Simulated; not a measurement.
# C₅H₁₂O₃: one molecule under many settings, part 2 of 2

Gaussian basis; the settings change from run to run. Earlier steps stand in the parts before.

## (9) B3LYP/cc-pVTZ

Options: multiplicity 3, a point charge of 2.00 e beside it, high accuracy.

Input file in.yaml:

```yaml
crystal:
  periodic: [false, false, false]
  atoms:
    - {symbol: C, position_ang: [-0.211675, -1.014341, -2.125638]}
    - {symbol: O, position_ang: [0.126302, -1.298166, -0.780594]}
    - {symbol: C, position_ang: [0.271490, -0.195064, 0.042489]}
    - {symbol: C, position_ang: [0.752078, -0.721597, 1.382177]}
    - {symbol: O, position_ang: [1.188529, 0.657476, -0.562187]}
    - {symbol: C, position_ang: [1.443139, 1.880874, 0.087457]}
    - {symbol: O, position_ang: [-0.925514, 0.538106, 0.139197]}
    - {symbol: C, position_ang: [-2.008843, -0.132834, 0.735856]}
    - {symbol: H, position_ang: [-1.074062, -0.345272, -2.186811]}
    - {symbol: H, position_ang: [-0.461372, -1.971838, -2.581693]}
    - {symbol: H, position_ang: [0.628145, -0.563170, -2.657718]}
    - {symbol: H, position_ang: [0.101391, -1.523259, 1.729158]}
    - {symbol: H, position_ang: [1.757476, -1.122687, 1.259381]}
    - {symbol: H, position_ang: [0.764185, 0.072310, 2.129147]}
    - {symbol: H, position_ang: [1.951596, 1.733738, 1.047289]}
    - {symbol: H, position_ang: [0.524493, 2.449200, 0.249101]}
    - {symbol: H, position_ang: [2.104665, 2.443567, -0.570838]}
    - {symbol: H, position_ang: [-2.145043, -1.132837, 0.312153]}
    - {symbol: H, position_ang: [-2.897348, 0.464264, 0.530249]}
    - {symbol: H, position_ang: [-1.889624, -0.218459, 1.821815]}
basis:
  gaussian: {orbitals: cc-pVTZ, point_charges: [{charge: 2.00, position_ang: [5.135, -0.799, -0.163]}]}
magnetization: {spin_polarized: true, initial_magnetization: 2}
hamiltonian: {xc: {name: B3LYP}}
accuracy: high
output: {forces: true}
```

Launch:

```
> dft run in.yaml --threads 2 --pin off --events-out ev --progress --plain --max-ram 32768MiB --backend cuda --devices 0, --max-vram 18GiB
```

The program printed, shortened:

```text
Functional definition: B3LYP
  name "B3LYP"
  cite "Stephens, Devlin, Chabalowski & Frisch, J. Phys. Chem. 98, 11623 (1994) doi:10.1021/j100096a001"
  cite "Becke, Phys. Rev. A 38, 3098 (1988) doi:10.1103/PhysRevA.38.3098"
  cite "Lee, Yang & Parr, Phys. Rev. B 37, 785 (1988) doi:10.1103/PhysRevB.37.785"
  cite "Vosko, Wilk & Nusair, Can. J. Phys. 58, 1200 (1980) doi:10.1139/p80-159"
[...]
7702 factors; integrals over basis functions are off by at most 2.1e-8 eV
[...]
mean field -11520.46629477 eV, -423.3693274802 hartree, gradient 4.5e-8 eV, S^2 2.004286; 8 other end points of the search recorded, 0 dependent functions left out
[...]
reference -11520.46634886 eV, -423.3693294682 hartree; 34, 32 occupied and 374, 376 virtual orbitals, 7702 factors
Total energy: -11520.46634886 eV, -423.3693294682 hartree
[...]
Atom 10 at     0.628145    -0.563170    -2.657718 Å, force     0.082958     0.035054     0.103818 eV/Å
Atom 11 at     0.101391    -1.523259     1.729158 Å, force    -0.210138     0.023676    -0.213901 eV/Å
Atom 12 at     1.757476    -1.122687     1.259381 Å, force     2.191023     1.082254    -1.278776 eV/Å
Atom 13 at     0.764185     0.072310     2.129147 Å, force    -0.022747    -0.050484    -0.075810 eV/Å
Atom 14 at     1.951596     1.733738     1.047289 Å, force     0.246060    -0.316510    -0.081244 eV/Å
Atom 15 at     0.524493     2.449200     0.249101 Å, force     0.143236    -0.014256    -0.051361 eV/Å
Atom 16 at     2.104665     2.443567    -0.570838 Å, force     0.003229    -0.025768    -0.025449 eV/Å
Atom 17 at    -2.145043    -1.132837     0.312153 Å, force     0.199224     0.065169     0.172075 eV/Å
Atom 18 at    -2.897348     0.464264     0.530249 Å, force     0.132904     0.108265     0.096224 eV/Å
Atom 19 at    -1.889624    -0.218459     1.821815 Å, force     0.207206     0.077316     0.088574 eV/Å
Dipole moment:    -2.791931     0.806872    -0.456392 e Å
```

It took 27 s on 1 × H100 (card shared with other runs) with 2 threads of AMD EPYC 7R13, shared host; peak host memory 1.9 GiB.

Largest force 2.758 eV/Å, dipole 14.13 D, ⟨S²⟩ 2.004.

## (10) LC-wPBE/aug-cc-pVDZ

This run has multiplicity 3, restricted open-shell orbitals, atoms shaken by 0.08 Å, a grid of angular degree 47.

Input file in.yaml:

```yaml
crystal:
  periodic: [false, false, false]
  atoms:
    - {symbol: C, position_ang: [-0.164931, -0.937094, -2.093167]}
    - {symbol: O, position_ang: [0.180284, -1.355148, -0.793834]}
    - {symbol: C, position_ang: [0.301673, -0.180395, 0.040542]}
    - {symbol: C, position_ang: [0.770771, -0.630293, 1.353739]}
    - {symbol: O, position_ang: [1.259265, 0.608151, -0.449490]}
    - {symbol: C, position_ang: [1.514369, 1.977811, 0.000055]}
    - {symbol: O, position_ang: [-0.966926, 0.471885, 0.227960]}
    - {symbol: C, position_ang: [-2.022601, -0.141669, 0.536510]}
    - {symbol: H, position_ang: [-0.958053, -0.374043, -2.166560]}
    - {symbol: H, position_ang: [-0.385625, -1.983515, -2.610691]}
    - {symbol: H, position_ang: [0.696280, -0.667187, -2.686098]}
    - {symbol: H, position_ang: [0.081065, -1.679974, 1.877294]}
    - {symbol: H, position_ang: [1.761014, -1.117832, 1.231789]}
    - {symbol: H, position_ang: [0.824056, 0.077928, 2.311890]}
    - {symbol: H, position_ang: [1.996897, 1.729056, 1.084868]}
    - {symbol: H, position_ang: [0.526076, 2.544072, 0.277331]}
    - {symbol: H, position_ang: [2.123332, 2.540329, -0.506393]}
    - {symbol: H, position_ang: [-2.178887, -1.224774, 0.147020]}
    - {symbol: H, position_ang: [-2.863508, 0.627909, 0.701467]}
    - {symbol: H, position_ang: [-1.696060, -0.099197, 1.869318]}
basis:
  gaussian: {orbitals: aug-cc-pVDZ, final_grid: {core_spheres: 20, valence_spheres: 16, degree: 47}}
magnetization: {spin_polarized: false, initial_magnetization: 2}
hamiltonian: {xc: {name: LC-wPBE}}
```

The command is unchanged.

The program printed, shortened:

```text
Functional definition: LC-wPBE
  name "LC-wPBE"
  cite "Vydrov & Scuseria, J. Chem. Phys. 125, 234109 (2006) doi:10.1063/1.2409292"
  cite "Heyd & Scuseria, J. Chem. Phys. 120, 7274 (2004) doi:10.1063/1.1668634"
  cite "Ernzerhof & Perdew, J. Chem. Phys. 109, 3313 (1998) doi:10.1063/1.476928"
  cite "Perdew, Burke & Ernzerhof, Phys. Rev. Lett. 77, 3865 (1996) doi:10.1103/PhysRevLett.77.3865"
  parent pbe
[...]
2451 factors; their error is unknown
1387 factors; integrals over basis functions are off by at most 4.6e-6 eV
[...]
mean field -11505.77415704 eV, -422.8294013772 hartree, gradient 3.3e-5 eV, S^2 2.000000; 2 other end points of the search recorded, 0 dependent functions left out
reference -11505.77415706 eV, -422.8294013781 hartree; 34, 32 occupied and 258, 260 virtual orbitals, 2451 factors
Total energy: -11505.77415706 eV, -422.8294013781 hartree
```

It took 7 s on 1 × H100 (card shared with other runs) with 2 threads of AMD EPYC 7R13, shared host; peak host memory 1 GiB.

## (11) The runs in one table

| level | charge | multiplicity | geometry | functions | energy (eV) | time |
| --- | --- | --- | --- | --- | --- | --- |
| PBEsol/6-31G | 0 | 1 | shaken | 96 | -11453.963 | 10 s |
| PBE/def2-TZVP | 0 | 3 | relaxed | 320 | -11505.002 | 22 s |
| CCSD/6-31G* | 0 | 3 | relaxed | 144 | -11483.215 | 26 s |
| B97/aug-cc-pVDZ | 0 | 1 | relaxed | 292 | -11518.716 | 9 s |
| BCCD(T)/def2-mTZVP | 0 | 1 | relaxed | 203 | -11494.354 | 9 s |
| B3LYP5/def2-TZVPD | 0 | 1 | relaxed | 413 | -11519.523 | 17 s |
| HSE06/def2-SVP | 0 | 1 | relaxed | 172 | -11499.186 | 7 s |
| B3LYP/cc-pVTZ | 0 | 3 | relaxed, point charge | 408 | -11520.466 | 27 s |
| LC-wPBE/aug-cc-pVDZ | 0 | 3 | shaken | 292 | -11505.774 | 7 s |

## (12) Summary of results

This closing draws on all 2 parts.

| quantity | value |
| --- | --- |
| runs | 9 |
| quickest | HSE06/def2-SVP, 7 s |
| slowest | B3LYP/cc-pVTZ, 27 s |
| spread of total energies, same state and geometry | 25.2 eV |
| dipole, same state and geometry | 1.25 to 1.33 D |

B3LYP/cc-pVTZ took 4 times as long as HSE06/def2-SVP. The jobs differ in tasks and options as well as level. The totals spread over 25 eV; they can't be compared across methods or bases. At the PBE0-D4/def2-TZVP geometry and in the same state, the sound runs without point charges leave forces up to 0.58 eV/Å (B97/aug-cc-pVDZ), against 18.5 eV/Å where the atoms were moved.
